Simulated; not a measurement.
# Al2O3: densities and their differences, part 3 of 3

For Al2O3 at its listed geometry, this session asks how the density differs from that of free atoms, which states sit where, where a hole goes, where an added electron goes, how the density follows a moved atom, how compression changes the bonding charge and how the functional moves the density.

DFT LDA, scalar-relativistic, plane waves, PAW. Earlier steps stand in the parts before.

## (7) Moving O8 by 0.10 Å

The shift is (0.100, 0.000, 0.000) Å; all periodic copies of the atom move with it.

Contents of input.yaml:

```yaml
crystal:
  lattice:
    - [4.613777, 0.0, 0.0]
    - [0.0, 9.563279, 0.0]
    - [0.0, 0.0, 3.119862]
  atoms:
    - { symbol: Al, position: [0.517025, 0.324573, 0.5] }
    - { symbol: Al, position: [0.482975, 0.675427, 0.5] }
    - { symbol: Al, position: [0.017025, 0.175427, 0.0] }
    - { symbol: Al, position: [0.982975, 0.824573, 0.0] }
    - { symbol: O, position: [0.876365, 0.24695, 0.5] }
    - { symbol: O, position: [0.0, 0.0, 0.0] }
    - { symbol: O, position: [0.623635, 0.74695, 0.0] }
    - { symbol: O, position: [0.3980392162, 0.25305, 0.0] }
    - { symbol: O, position: [0.123635, 0.75305, 0.5] }
    - { symbol: O, position: [0.5, 0.5, 0.5] }
basis:
  ecutwfc: 500
  fft_grid_basis: typed
kpoints:
  mp_grid: { grid: [6, 4, 8] }
hamiltonian:
  xc: lda
scf:
  occupations: { method: gaussian, width: 0.05 }
output:
  forces: true
  stress: true
  eigenvalues: true
  bader: true
  write_density: true
  volumetric_format: npy
```

Command:

```console
$ dft run input.yaml --threads 2 --pin off --max-ram 4096MiB --backend cpu --events-out ev --progress --plain --runs-dir out
```

The program printed:

```text
Warning: RAYON_NUM_THREADS=2 ignored (pool sized by the plan → 2); use --threads N
[... 7 set-up lines as earlier in the session ...]
Crystal: 10 atoms, lattice volume = 137.657 Å³
Basis set: ecut = 500 eV, 3509 PW (Γ)
Bands: 34, of which v1, the nominal top of the filled ones, is band 24 counted from 1 (23 counted from 0)
Symmetry: 2 space group operations
Space group: Pm (ITA 6), of the structure as read, at distance tolerance 5.2e-5 Å
k-points: 70 of 192 (time reversal used)
[... 7 set-up lines as earlier in the session ...]
Initial density: superposition of atomic densities (neutral atoms: chi_scale 0, normalization atom), corrected by the library's trained network
[... 2 set-up lines as earlier in the session ...]
SCF iter   1: F=—  HF=-5397.477871 eV  |F-HF|=—  |Δ(HF+E_count)|=         —  Δρ=1.32e-2  dr2=2.35e-1  ethr=1.77e-3  ⟨swp⟩=6.9  Hψ=12425  notcnv=0  defer=24
preconditioner: auto → Resta (q_TF=auto, 2.289 Å⁻¹)  ε∞=3.2  [insulator: Δε(μ)=3.151 eV  Ē_g=14.690 eV  σ=0.050 eV  W_gap=1.00  n_scr=22 (ndim 8)  ℏωp=21.9 eV  f_vac=0.146  D(μ)=0.00/eV (n_scr^D=0)  ε∞_Penn≈3.2]
SCF iter   2: F=—  HF=-5397.412673 eV  |F-HF|=—  |Δ(HF+E_count)|=   6.52e-2  Δρ=4.22e-3  dr2=8.53e-3  ethr=4.89e-4  ⟨swp⟩=2.6  Hψ=4819  notcnv=0  defer=211
SCF iter   3: F=—  HF=-5397.410711 eV  |F-HF|=—  |Δ(HF+E_count)|=   1.96e-3  Δρ=1.75e-3  dr2=2.96e-3  ethr=1.78e-5  ⟨swp⟩=2.5  Hψ=3837  notcnv=0  defer=71
automatic band count: iteration 3 solves 32 bands in place of 34: the levels show a gap, and the empty bands left out lie too high to hold charge; the band table lists the bands solved (type scf.n_extra_bands for more)
SCF iter   4: F=—  HF=-5397.410649 eV  |F-HF|=—  |Δ(HF+E_count)|=   6.14e-5  Δρ=1.11e-3  dr2=1.36e-3  ethr=6.17e-6  ⟨swp⟩=2.5  Hψ=3156  notcnv=0  defer=71
SCF iter   5: F=—  HF=-5397.410412 eV  |F-HF|=—  |Δ(HF+E_count)|=   2.38e-4  Δρ=2.19e-4  dr2=9.87e-5  ethr=2.82e-6  ⟨swp⟩=2.7  Hψ=3497  notcnv=0  defer=71
SCF iter   6: F=—  HF=-5397.410468 eV  |F-HF|=—  |Δ(HF+E_count)|=   5.63e-5  Δρ=4.76e-5  dr2=4.85e-6  ethr=2.06e-7  ⟨swp⟩=2.4  Hψ=3226  notcnv=0  defer=71
SCF iter   7: F=—  HF=-5397.410470 eV  |F-HF|=—  |Δ(HF+E_count)|=   2.24e-6  Δρ=1.10e-5  dr2=1.54e-7  ethr=1.01e-8  ⟨swp⟩=2.1  Hψ=3399  notcnv=0  defer=71
SCF iter   8: F=-5397.410470 eV  HF=-5397.410470 eV  |F-HF|=7.01e-8  |Δ(HF+E_count)|=   5.03e-8  Δρ=9.24e-6  dr2=8.42e-8  ethr=2.08e-10  ⟨swp⟩=8.0  Hψ=10009  notcnv=0
SCF 1 converged in 8 iterations: F = -5397.410470 eV  dr2 = 8.42e-8
SCF converged after 8 iterations
Free energy (F): -5397.410470 eV
Harris-Foulkes:  -5397.410470 eV  (|F-HF|=7.01e-8)
Internal energy: -5397.410470 eV  (E = F + TS)
E sigma→0 (E₀):  -5397.410470 eV
Fermi energy:    4.164393 eV
--- Per-component energies (eV) ---
  E_band       = -202.627586
  E_kinetic    = 1155.742977
  E_local      = -3050.104834  (includes V_loc(G=0)·N_el)
  E_nonlocal   = 342.652301
  E_hartree    = 1135.299050
  E_xc         = -594.419722
  E_vxc        = -679.192704  (∫ρ·V_xc dr)
  E_paw        = -2661.157223  (= ΣΔE_a)
  E_vpaw       = -242.329104  (= ΣTr[D̂ρ^β])
  E_aug_tail   = 0.006206  (compensation charges beyond the density's cutoff)
  E_ewald      = -1726.233620
  E_core_change = 0.804395  (= ΣΔE_core)
  E_smearing   = -0.000000  (= −TS)
  E_closure    = 0.000000  (closes the sum)
  Σ components = -5397.410470   (vs F -5397.410470, Δ=0.00e0)
--- Forces (eV/Å), atoms counted from 1 ---
  atom   1  Al     0.52423391     0.33486277     0.00000000
  atom   2  Al    -0.07629853    -0.07800647     0.00000000
  atom   3  Al     0.45786816     0.19011852     0.00000000
  atom   4  Al    -0.07781605    -0.02729474     0.00000000
  atom   5  O      0.44574378    -0.07396126     0.00000000
  atom   6  O      0.05720616     0.08212538     0.00000000
  atom   7  O      0.21370700     0.00491059     0.00000000
  atom   8  O     -1.68960882    -0.57337875     0.00000000
  atom   9  O      0.18956791     0.05082456     0.00000000
  atom  10  O     -0.04460635     0.08981909     0.00000000
  max |Σ_I F_I| component: 1.97e-5 eV/Å
--- Stress (GPa, compression-positive) ---
       -5.518519      -0.325615       0.000000
       -0.325615      -5.128931       0.000000
        0.000000       0.000000      -8.836585
  P = ⅓ Tr σ = -6.4947 GPa (-64.947 kbar)
--- Band table (eV; the first three rows and the last of 70) ---
  k-point 0: bands = ["-16.1642", "-16.0860", "-14.7844", "-14.7469", "-13.5503", "-13.3926", "-4.2429", "-3.7376", "-2.2177", "-1.8252", "-1.8031", "-1.7464", "-1.1955", "-0.7647", "-0.6519", "-0.5543", "-0.4983", "0.2715", "0.8939", "1.2089", "1.4261", "1.9434", "2.3850", "2.5066", "5.8201", "7.3776", "8.3960", "9.1789", "9.3249", "10.2639", "10.7342", "11.6450"]
  k-point 1: bands = ["-16.0723", "-15.9984", "-14.7768", "-14.7458", "-13.5265", "-13.3694", "-4.1072", "-3.6110", "-2.3247", "-2.0945", "-1.8834", "-1.8527", "-1.1309", "-0.9641", "-0.9239", "-0.7687", "-0.6104", "0.2824", "0.8485", "1.0983", "1.4790", "1.9118", "2.1207", "2.2817", "6.3686", "7.7961", "8.7352", "9.6271", "9.6764", "10.5446", "11.0963", "11.6337"]
  k-point 2: bands = ["-15.8188", "-15.7577", "-14.7877", "-14.7665", "-13.4648", "-13.3153", "-3.7468", "-3.2549", "-2.8375", "-2.6871", "-2.3741", "-1.8335", "-1.5960", "-1.1203", "-1.0244", "-0.9662", "-0.8641", "0.2559", "0.6999", "0.7352", "1.5926", "1.6924", "1.8331", "1.8448", "7.5659", "8.6772", "9.3147", "10.4942", "10.5735", "11.1503", "11.7071", "12.1152"]
  k-point 69: bands = ["-15.1023", "-15.0934", "-15.0929", "-15.0633", "-13.3626", "-13.2568", "-4.3898", "-4.3709", "-4.1067", "-4.0757", "-1.3262", "-1.2848", "-1.2151", "-1.1889", "-0.9772", "-0.9571", "0.1982", "0.2371", "0.5078", "0.5230", "1.3891", "1.4946", "1.7010", "1.7832", "9.2217", "9.4736", "10.1908", "10.3711", "10.4910", "10.5687", "10.7467", "10.7587"]
--- Bader charges: 10 sites ---
  site symbol  charge [e]  shift [e]
     0     Al      2.5097     0.0024
     1     Al      2.5060     0.0023
     2     Al      2.5015     0.0021
     3     Al      2.5064     0.0023
     4      O     -1.6849     0.0011
     5      O     -1.6396     0.0024
     6      O     -1.6861     0.0011
     7      O     -1.6860     0.0011
     8      O     -1.6861     0.0011
     9      O     -1.6410     0.0023
  estimated error of the sums over rays = 5.2e-4 e
```

Run time: 46 s. Hardware: 2 threads of Intel Xeon 6975P-C (Granite Rapids), shared host; peak memory 0.62 GiB.

Change of the density less the rigid motion of the neutral atom's own density.

About 0.10 e is rearranged in the cell. 

The force on it changes by 1.49 eV/Å along the move, against it: a stiffness of about 15 eV/Å² for this sublattice shift.

## (8) The cell at 94 % of its volume

Fractional coordinates and the k mesh are kept.

Contents of input.yaml:

```yaml
crystal:
  lattice:
    - [4.5195918579, 0.0, 0.0]
    - [0.0, 9.3680552622, 0.0]
    - [0.0, 0.0, 3.0561734763]
  atoms:
    - { symbol: Al, position: [0.517025, 0.324573, 0.5] }
    - { symbol: Al, position: [0.482975, 0.675427, 0.5] }
    - { symbol: Al, position: [0.017025, 0.175427, 0.0] }
    - { symbol: Al, position: [0.982975, 0.824573, 0.0] }
    - { symbol: O, position: [0.876365, 0.24695, 0.5] }
    - { symbol: O, position: [0.0, 0.0, 0.0] }
    - { symbol: O, position: [0.623635, 0.74695, 0.0] }
    - { symbol: O, position: [0.376365, 0.25305, 0.0] }
    - { symbol: O, position: [0.123635, 0.75305, 0.5] }
    - { symbol: O, position: [0.5, 0.5, 0.5] }
basis:
  ecutwfc: 500
  fft_grid_basis: typed
kpoints:
  mp_grid: { grid: [6, 4, 8] }
hamiltonian:
  xc: lda
scf:
  occupations: { method: gaussian, width: 0.05 }
output:
  forces: true
  stress: true
  eigenvalues: true
  bader: true
  write_density: true
  volumetric_format: npy
  elf: true
```

Command:

```console
$ dft run input.yaml --threads 2 --pin off --max-ram 4096MiB --backend cpu --events-out ev --progress --plain --runs-dir out
```

The program printed (excerpt; [...] marks lines left out):

```text
Warning: RAYON_NUM_THREADS=2 ignored (pool sized by the plan → 2); use --threads N
[...]
[... 4 set-up lines as earlier in the session ...]
[...]
Crystal: 10 atoms, lattice volume = 129.398 Å³
Basis set: ecut = 500 eV, 3277 PW (Γ)
[...]
--- Band table (eV; the first three rows and the last of 60) ---
[...]
--- Bader charges: 10 sites ---
  site symbol  charge [e]  shift [e]
     0     Al      2.5129     0.0029
     1     Al      2.5128     0.0029
     2     Al      2.5129     0.0029
     3     Al      2.5129     0.0029
     4      O     -1.6905     0.0014
     5      O     -1.6447     0.0030
     6      O     -1.6905     0.0014
     7      O     -1.6905     0.0014
     8      O     -1.6905     0.0014
     9      O     -1.6447     0.0030
  estimated error of the sums over rays = 5.2e-4 e
```

Wall time 44 s (2 threads of Intel Xeon 6975P-C (Granite Rapids), shared host); peak memory 0.6 GiB.

Deformation density at this volume.

Deformation density in a lattice plane of the grid's cell (edges 4.52 and 9.37 Å, at 0.000 of the third edge), which holds Al and O.

Ten even steps from '0' (-107.70 × 10⁻³ e/Å³) to '9' (330.62 × 10⁻³ e/Å³):
```
974222222248
541112221124
000012233200
100012467730
000013554841
001112456421
111111233221
111111111121
222211112222
222222222222
222221111222
112111111111
112233211111
012465421110
014845531000
103776421000
000233221000
542112221114
984222222247
254222222245
```
Columns run along the first of these edges and rows up along the second, over one cell in 12 and 20 even steps from the bottom left corner. Atoms in the plane (fractional): Al at (0.02, 0.18), Al at (0.98, 0.82), O at (0.00, 0.00), O at (0.62, 0.75), O at (0.38, 0.25).

**What does the deformation density say about the bonding?**

Al–O (1.65 Å): Δρ is +0.26 e/Å³ at the midpoint.
Al–O (1.78 Å): Δρ is +0.18 e/Å³ at the midpoint.
The rearranged charge, half the integral of |Δρ|, is about 0.31 e an atom.
Bader charges: Al +2.51 and O −1.68 e.

**Does the calculation give a gap?**

It is gapped, with a Kohn–Sham gap of 3.7 eV on the k-point mesh.

## (9) The same cell with r2SCAN

Contents of input.yaml:

```yaml
crystal:
  lattice:
    - [4.613777, 0.0, 0.0]
    - [0.0, 9.563279, 0.0]
    - [0.0, 0.0, 3.119862]
  atoms:
    - { symbol: Al, position: [0.517025, 0.324573, 0.5] }
    - { symbol: Al, position: [0.482975, 0.675427, 0.5] }
    - { symbol: Al, position: [0.017025, 0.175427, 0.0] }
    - { symbol: Al, position: [0.982975, 0.824573, 0.0] }
    - { symbol: O, position: [0.876365, 0.24695, 0.5] }
    - { symbol: O, position: [0.0, 0.0, 0.0] }
    - { symbol: O, position: [0.623635, 0.74695, 0.0] }
    - { symbol: O, position: [0.376365, 0.25305, 0.0] }
    - { symbol: O, position: [0.123635, 0.75305, 0.5] }
    - { symbol: O, position: [0.5, 0.5, 0.5] }
basis:
  ecutwfc: 500
  fft_grid_basis: typed
kpoints:
  mp_grid: { grid: [6, 4, 8] }
hamiltonian:
  xc: r2scan
scf:
  occupations: { method: gaussian, width: 0.05 }
output:
  forces: true
  stress: true
  eigenvalues: true
  bader: true
  write_density: true
  volumetric_format: npy
```

Command:

```console
$ dft run input.yaml --threads 2 --pin off --max-ram 4096MiB --backend cpu --events-out ev --progress --plain --runs-dir out
```

The program printed:

```text
Warning: RAYON_NUM_THREADS=2 ignored (pool sized by the plan → 2); use --threads N
[... 2 set-up lines as earlier in the session ...]
Pseudopotential: Al, paw, valence charge 3, recommended cutoff 500 eV (meta_gga), Al.paw
Pseudopotential: O, paw, valence charge 6, recommended cutoff 500 eV (meta_gga), O.paw
Functional definition: r2SCAN
  parameter k0 = 0.174
  parameter k1 = 0.065
  parameter a1 = 4.9479
  exchange = r2scan_x(k0 = k0, k1 = k1, a1 = a1)
  correlation = r2scan_c
Crystal: 10 atoms, lattice volume = 137.657 Å³
Basis set: ecut = 500 eV, 3509 PW (Γ), exchange–correlation on 144×288×96 points (64 copies of the dense FFT grid, shifted against one another)
Bands: 34, of which v1, the nominal top of the filled ones, is band 24 counted from 1 (23 counted from 0)
[... 2 set-up lines as earlier in the session ...]
k-points: 60 of 192
[... 3 set-up lines as earlier in the session ...]
PAW frozen core: Al, regenerated for the run's functional (the file was generated under x = pbe(κ = 0.804, μ = 0.2195149727645171), c = pbe(β = 0.06672455060314922))
PAW frozen core: O, regenerated for the run's functional (the file was generated under x = pbe(κ = 0.804, μ = 0.2195149727645171), c = pbe(β = 0.06672455060314922))
PAW one-centre angular grid: Al, 302 points (default); XC on 160 Gauss nodes
PAW one-centre angular grid: O, 302 points (default); XC on 160 Gauss nodes
[... 2 set-up lines as earlier in the session ...]
Functional: x = r2scan, c = r2scan; τ floored in thin density (d = 2e-4 eV/Å³)
SCF iter   1: F=—  HF=-5588.758628 eV  |F-HF|=—  |Δ(HF+E_count)|=         —  Δρ=6.40e-3  dr2=6.02e-2  dr2_τ=5.88e-1  ethr=1.77e-3  ⟨swp⟩=6.8  Hψ=10468  notcnv=0  defer=16
preconditioner: auto → Resta (q_TF=auto, 2.289 Å⁻¹)  ε∞=2.8  [insulator: Δε(μ)=4.260 eV  Ē_g=16.350 eV  σ=0.050 eV  W_gap=1.00  n_scr=22 (ndim 8)  ℏωp=21.9 eV  f_vac=0.147  D(μ)=0.00/eV (n_scr^D=0)  ε∞_Penn≈2.8]
SCF iter   2: F=—  HF=-5589.046534 eV  |F-HF|=—  |Δ(HF+E_count)|=   2.88e-1  Δρ=4.04e-3  dr2=1.35e-2  dr2_τ=1.77e-3  ethr=1.25e-4  ⟨swp⟩=3.0  Hψ=4796  notcnv=0  defer=182
SCF iter   3: F=—  HF=-5589.045864 eV  |F-HF|=—  |Δ(HF+E_count)|=   6.70e-4  Δρ=1.09e-3  dr2=1.78e-3  dr2_τ=2.15e-4  ethr=2.81e-5  ⟨swp⟩=3.0  Hψ=3393  notcnv=0  defer=62
automatic band count: iteration 3 solves 32 bands in place of 34: the levels show a gap, and the empty bands left out lie too high to hold charge; the band table lists the bands solved (type scf.n_extra_bands for more)
SCF iter   4: F=—  HF=-5589.045835 eV  |F-HF|=—  |Δ(HF+E_count)|=   2.90e-5  Δρ=4.18e-4  dr2=1.98e-4  dr2_τ=3.24e-5  ethr=3.70e-6  ⟨swp⟩=2.0  Hψ=3058  notcnv=0  defer=62
SCF iter   5: F=—  HF=-5589.045831 eV  |F-HF|=—  |Δ(HF+E_count)|=   3.74e-6  Δρ=1.19e-4  dr2=2.99e-5  dr2_τ=1.85e-6  ethr=4.12e-7  ⟨swp⟩=2.0  Hψ=3058  notcnv=0  defer=62
SCF iter   6: F=—  HF=-5589.045855 eV  |F-HF|=—  |Δ(HF+E_count)|=   2.44e-5  Δρ=4.03e-5  dr2=3.23e-6  dr2_τ=1.23e-7  ethr=6.23e-8  ⟨swp⟩=2.1  Hψ=2975  notcnv=0  defer=62
SCF iter   7: F=—  HF=-5589.045858 eV  |F-HF|=—  |Δ(HF+E_count)|=   2.29e-6  Δρ=1.55e-5  dr2=3.72e-7  dr2_τ=1.17e-8  ethr=6.73e-9  ⟨swp⟩=2.0  Hψ=3266  notcnv=0  defer=62
SCF iter   8: F=-5589.045858 eV  HF=-5589.045858 eV  |F-HF|=1.96e-9  |Δ(HF+E_count)|=   7.01e-9  Δρ=3.23e-6  dr2=1.73e-8  dr2_τ=2.80e-10  ethr=2.08e-10  ⟨swp⟩=8.2  Hψ=8290  notcnv=0
SCF 1 converged in 8 iterations: F = -5589.045858 eV  dr2 = 1.73e-8
SCF converged after 8 iterations
Free energy (F): -5589.045858 eV
Harris-Foulkes:  -5589.045858 eV  (|F-HF|=1.96e-9)
Internal energy: -5589.045858 eV  (E = F + TS)
E sigma→0 (E₀):  -5589.045858 eV
Fermi energy:    4.489253 eV
--- Per-component energies (eV) ---
  E_band       = -221.543232
  E_kinetic    = 1173.727684
  E_local      = -3059.034210  (includes V_loc(G=0)·N_el)
  E_nonlocal   = 321.203976
  E_hartree    = 1152.231617
  E_xc         = -593.306975
  E_vxc        = -769.550935  (∫ρ·V_xc dr)
  E_paw        = -2857.044156  (= ΣΔE_a)
  E_vpaw       = -241.003464  (= ΣTr[D̂ρ^β])
  E_aug_tail   = 0.006239  (compensation charges beyond the density's cutoff)
  E_vtau       = 48.638096  (kinetic-family band-sum trace: ∫τ·v_τ [+ j·A + Jᵃ·Aᵃ] dr)
  E_ewald      = -1726.397955
  E_core_change = -0.432078  (= ΣΔE_core)
  E_smearing   = -0.000000  (= −TS)
  E_closure    = 0.000000  (closes the sum)
  Σ components = -5589.045858   (vs F -5589.045858, Δ=0.00e0)
--- Forces (eV/Å), atoms counted from 1 ---
  atom   1  Al     0.09053394    -0.01447011     0.00000000
  atom   2  Al    -0.09053394     0.01447011     0.00000000
  atom   3  Al     0.09053394     0.01447011     0.00000000
  atom   4  Al    -0.09053394    -0.01447011     0.00000000
  atom   5  O     -0.20784103     0.02501026     0.00000000
  atom   6  O     -0.00000000     0.00000000     0.00000000
  atom   7  O      0.20784103     0.02501026     0.00000000
  atom   8  O     -0.20784103    -0.02501026     0.00000000
  atom   9  O      0.20784103    -0.02501026     0.00000000
  atom  10  O      0.00000000     0.00000000     0.00000000
  max |Σ_I F_I| component: 0.00e0 eV/Å
--- Stress (GPa, compression-positive) ---
       -2.142835       0.000000       0.000000
        0.000000      -2.795799       0.000000
        0.000000       0.000000      -7.472989
  P = ⅓ Tr σ = -4.1372 GPa (-41.372 kbar)
--- Band table (eV; the first three rows and the last of 60) ---
  k-point 0: bands = ["-17.4850", "-17.4157", "-16.2001", "-16.1761", "-14.8635", "-14.7597", "-4.3035", "-3.8217", "-2.2522", "-1.8708", "-1.8397", "-1.8376", "-1.2611", "-0.8551", "-0.8481", "-0.6058", "-0.5914", "0.1878", "0.7894", "1.0923", "1.3766", "1.8967", "2.3719", "2.4314", "6.5471", "8.2436", "9.1744", "10.1765", "10.2194", "11.3311", "11.5982", "12.7519"]
  k-point 1: bands = ["-17.3992", "-17.3341", "-16.1955", "-16.1774", "-14.8395", "-14.7377", "-4.1662", "-3.6962", "-2.3573", "-2.1483", "-1.9160", "-1.9057", "-1.1948", "-1.0260", "-1.0247", "-0.9174", "-0.7213", "0.1959", "0.7411", "0.9827", "1.4303", "1.8675", "2.1103", "2.2188", "7.0884", "8.6773", "9.4640", "10.6261", "10.6466", "11.6012", "12.0076", "12.7148"]
  k-point 2: bands = ["-17.1638", "-17.1108", "-16.2095", "-16.2033", "-14.7771", "-14.6872", "-3.7934", "-3.3437", "-2.8710", "-2.7192", "-2.3917", "-1.8734", "-1.6511", "-1.2146", "-1.1934", "-1.0223", "-0.9598", "0.1668", "0.5918", "0.6318", "1.5473", "1.6784", "1.7782", "1.7926", "8.3100", "9.5996", "10.0204", "11.4827", "11.6412", "12.2057", "12.7570", "13.1134"]
  k-point 59: bands = ["-16.5029", "-16.5029", "-16.4949", "-16.4949", "-14.6529", "-14.6529", "-4.3941", "-4.3941", "-4.1294", "-4.1294", "-1.3894", "-1.3894", "-1.3097", "-1.3097", "-1.0462", "-1.0462", "0.1301", "0.1301", "0.4152", "0.4152", "1.3771", "1.3771", "1.6980", "1.6980", "10.1971", "10.1971", "11.3770", "11.3770", "11.5055", "11.5055", "11.7766", "11.7766"]
--- Bader charges: 10 sites ---
  site symbol  charge [e]  shift [e]
     0     Al      2.5719     0.0023
     1     Al      2.5719     0.0023
     2     Al      2.5719     0.0023
     3     Al      2.5719     0.0023
     4      O     -1.7279     0.0011
     5      O     -1.6879     0.0023
     6      O     -1.7279     0.0011
     7      O     -1.7279     0.0011
     8      O     -1.7279     0.0011
     9      O     -1.6879     0.0023
  estimated error of the sums over rays = 4.8e-4 e
```

It took 48 s on 2 threads of Intel Xeon 6975P-C (Granite Rapids), shared host; peak memory 0.84 GiB.

Density with r2SCAN less that of the base run, valid outside the PAW spheres.

The difference in a lattice plane of the grid's cell (edges 4.61 and 9.56 Å, at 0.000 of the third edge), which holds Al and O.

Values in 10⁻³ e/Å³, 12 rows by 6 columns:
```
  8.33  -0.40  -1.49  -0.92  -2.61  -3.12
 -4.66 -10.83  -3.81   2.92  10.19 -13.02
-11.73  -8.68  -4.43  40.25 -33.12  -0.73
 -3  -2.38  -3.55   5.45  15.67  -0.39
 -0.43  -0.71  -2.26  -4.08  -2.68  -0.91
 -0.08  -0.49  -1.83  -3.37  -1.83  -0.49
 -0.43  -0.91  -2.68  -4.08  -2.26  -0.71
 -3  -0.39  15.67   5.45  -3.55  -2.38
-11.73  -0.73 -33.12  40.25  -4.43  -8.68
 -4.66 -13.02  10.19   2.92  -3.81 -10.83
  8.33  -3.12  -2.61  -0.92  -1.49  -0.40
-68.48  17.33  -0.62  -0.30  -0.62  17.33
```
Columns run along the first of these edges and rows up along the second, over one cell in 6 and 12 even steps from the bottom left corner. Atoms in the plane (fractional): Al at (0.02, 0.18), Al at (0.98, 0.82), O at (0.00, 0.00), O at (0.62, 0.75), O at (0.38, 0.25).

**How does the change of level move the electrons?**

- r2SCAN has more density at the edge of the O core regions (up to 0.04 e/Å³) and less at the edge of the Al core regions (by 0.01 e/Å³).
- Bader charges are Al +2.51 and O −1.67 e with LDA and Al +2.57 and O −1.71 e with r2SCAN.
- The gap on the mesh is 3.36 eV with LDA and 4.12 eV with r2SCAN.

## (10) What came out

What follows sums up all 3 parts.

| quantity | value |
| --- | --- |
| gap on the mesh | 3.36 eV |
| pressure | -6.5 GPa |
| Bader charges | Al +2.51, O -1.69 to -1.64 e |
| the top of the valence band | O 2p (over 95 %) |
| the bottom of the conduction band | Al 3s (55 %), O 2s (30 %) and Al 3p (15 %) |
| stiffness against the shift of O8 | 14.9 eV/Å² |
| at 94 % volume | 2.7 GPa, gap 3.73 eV, Bader Al +2.51, O -1.69 to -1.65 e |
| with r2SCAN | gap 4.12 eV, -4.1 GPa, 48 s against 45 s |

In space (atomic cells sized by Bader volumes, not orbital character) the change of density that the hole brings, screening included, divides as O about 95 % and Al little; this need not match the band edge's orbital character. In space (atomic cells sized by Bader volumes, not orbital character) the change of density that the added electron brings, screening included, divides as O about 95 % and Al little; this need not match the band edge's orbital character. Al–O goes from 1.68 to 1.65 Å with the volume, and the deformation density at its midpoint from +0.24 to +0.26 e/Å³. r2SCAN has more density at the edge of the O core regions (up to 0.04 e/Å³) and less at the edge of the Al core regions (by 0.01 e/Å³). The final runs have no spin polarisation, so no magnetic state was tried and one may lie lower.

The gaps are Kohn-Sham values of a semilocal functional, not quasiparticle or optical gaps. Such gaps usually fall short of the measured ones.
